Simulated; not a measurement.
**Excited configurations of Xe³⁺**

Aim: excitation energies and quantum defects of the outer electron of Xe³⁺, by total-energy differences.

Program: a radial shooting solver on a logarithmic mesh, Libxc functionals. Level of theory: scalar-relativistic Kohn-Sham, BLYP, spin-polarised, spherical densities, finite nucleus; open shells are filled with parallel spins first. These are calculated values, not measurements, unless marked.

**1. What is computed**

* element: xenon (Z = 54)
* charge: +3
* electrons: 51
* configuration: [Kr] 4d10 5s2 5p3
* nuclear rms radius: 4.7859 fm

Outer shells as boxes (Hund's rule):

Xe³⁺
```
[Kr] core
4d [↑↓][↑↓][↑↓][↑↓][↑↓]
5s [↑↓]
5p [↑ ][↑ ][↑ ]
```

**2. Ground configuration: [Kr] 4d10 5s2 5p3**

Settings of this run:

```text
Z 54
configuration [Kr] 4d10 5s2 5p3
relativity scalar-relativistic
functional b88,lyp
spin polarised
nucleus finite rms 4.7859 fm
c 137.035999084
```

**3. The ion: [Kr] 4d10 5s2 5p2**

Settings of this run:

```text
Z 54
configuration [Kr] 4d10 5s2 5p2
relativity scalar-relativistic
functional b88,lyp
spin polarised
nucleus finite rms 4.7859 fm
c 137.035999084
```

**4. Outer electron in 4f: [Kr] 4d10 5s2 5p2 4f1**

Settings of this run:

```text
Z 54
configuration [Kr] 4d10 5s2 5p2 4f1
relativity scalar-relativistic
functional b88,lyp
spin polarised
nucleus finite rms 4.7859 fm
c 137.035999084
```

**5. Outer electron in 5d: [Kr] 4d10 5s2 5p2 5d1**

Settings of this run:

```text
Z 54
configuration [Kr] 4d10 5s2 5p2 5d1
relativity scalar-relativistic
functional b88,lyp
spin polarised
nucleus finite rms 4.7859 fm
c 137.035999084
```

**6. Outer electron in 5f: [Kr] 4d10 5s2 5p2 5f1**

Settings of this run:

```text
Z 54
configuration [Kr] 4d10 5s2 5p2 5f1
relativity scalar-relativistic
functional b88,lyp
spin polarised
nucleus finite rms 4.7859 fm
c 137.035999084
```

**7. Outer electron in 6s: [Kr] 4d10 5s2 5p2 6s1**

Settings of this run:

```text
Z 54
configuration [Kr] 4d10 5s2 5p2 6s1
relativity scalar-relativistic
functional b88,lyp
spin polarised
nucleus finite rms 4.7859 fm
c 137.035999084
```

**8. Outer electron in 6p: [Kr] 4d10 5s2 5p2 6p1**

Settings of this run:

```text
Z 54
configuration [Kr] 4d10 5s2 5p2 6p1
relativity scalar-relativistic
functional b88,lyp
spin polarised
nucleus finite rms 4.7859 fm
c 137.035999084
```

**9. Outer electron in 6d: [Kr] 4d10 5s2 5p2 6d1**

Settings of this run:

```text
Z 54
configuration [Kr] 4d10 5s2 5p2 6d1
relativity scalar-relativistic
functional b88,lyp
spin polarised
nucleus finite rms 4.7859 fm
c 137.035999084
```

**10. Outer electron in 6f: [Kr] 4d10 5s2 5p2 6f1**

Settings of this run:

```text
Z 54
configuration [Kr] 4d10 5s2 5p2 6f1
relativity scalar-relativistic
functional b88,lyp
spin polarised
nucleus finite rms 4.7859 fm
c 137.035999084
```

**11. Outer electron in 7s: [Kr] 4d10 5s2 5p2 7s1**

Settings of this run:

```text
Z 54
configuration [Kr] 4d10 5s2 5p2 7s1
relativity scalar-relativistic
functional b88,lyp
spin polarised
nucleus finite rms 4.7859 fm
c 137.035999084
```

**12. Outer electron in 7p: [Kr] 4d10 5s2 5p2 7p1**

Settings of this run:

```text
Z 54
configuration [Kr] 4d10 5s2 5p2 7p1
relativity scalar-relativistic
functional b88,lyp
spin polarised
nucleus finite rms 4.7859 fm
c 137.035999084
```

**13. Outer electron in 7d: [Kr] 4d10 5s2 5p2 7d1**

Settings of this run:

```text
Z 54
configuration [Kr] 4d10 5s2 5p2 7d1
relativity scalar-relativistic
functional b88,lyp
spin polarised
nucleus finite rms 4.7859 fm
c 137.035999084
```

**14. Outer electron in 7f: [Kr] 4d10 5s2 5p2 7f1**

Settings of this run:

```text
Z 54
configuration [Kr] 4d10 5s2 5p2 7f1
relativity scalar-relativistic
functional b88,lyp
spin polarised
nucleus finite rms 4.7859 fm
c 137.035999084
```

Q: Predict the outcome of this session. Wanted: for each run, outer orbital; excitation; binding; n*; quantum defect; <r>.

As calculated:

```csv
outer orbital,excitation (eV),binding (eV),n*,quantum defect,<r> (bohr)
4f,21.913,21.172,3.207,0.793,2.048
5d,17.115,25.969,2.895,2.105,2.671
5f,30.469,12.615,4.154,0.846,4.921
6s,19.775,23.309,3.056,2.944,3.643
6p,23.842,19.242,3.364,2.636,4.174
6d,29.235,13.849,3.965,2.035,5.408
6f,34.466,8.618,5.026,0.974,8.141
7s,29.624,13.460,4.022,2.978,6.287
7p,31.403,11.682,4.317,2.683,7.006
7d,34.067,9.017,4.913,2.087,8.627
7f,36.878,6.206,5.922,1.078,12.05
```

In words: Binding is E(ion) − E, and n* = 4/√(2·binding) in atomic units. The Δ-SCF energy to the ion that was run is 43.084 eV (NIST's first ionisation energy, to the ion's ground state: 42.2 eV, measured). Mean quantum defects: f 0.92, d 2.08, s 2.96, p 2.66. They fall with l, since high-l orbitals stay out of the core. Self-interaction in the functional shifts them, so they are the method's values and not measured ones. Open shells are spherical and high-spin; term and fine-structure splittings are not resolved. Spin-orbit splitting is averaged out at the scalar-relativistic level.

**Sources of the measured values.**

NIST reports: ionisation energy of Xe³⁺ 42.2 ± 0.2 eV.

Run times: 13 timed runs behind this took 0.31 to 0.53 s of wall time each (median 0.42 s), on one thread (processor not recorded).
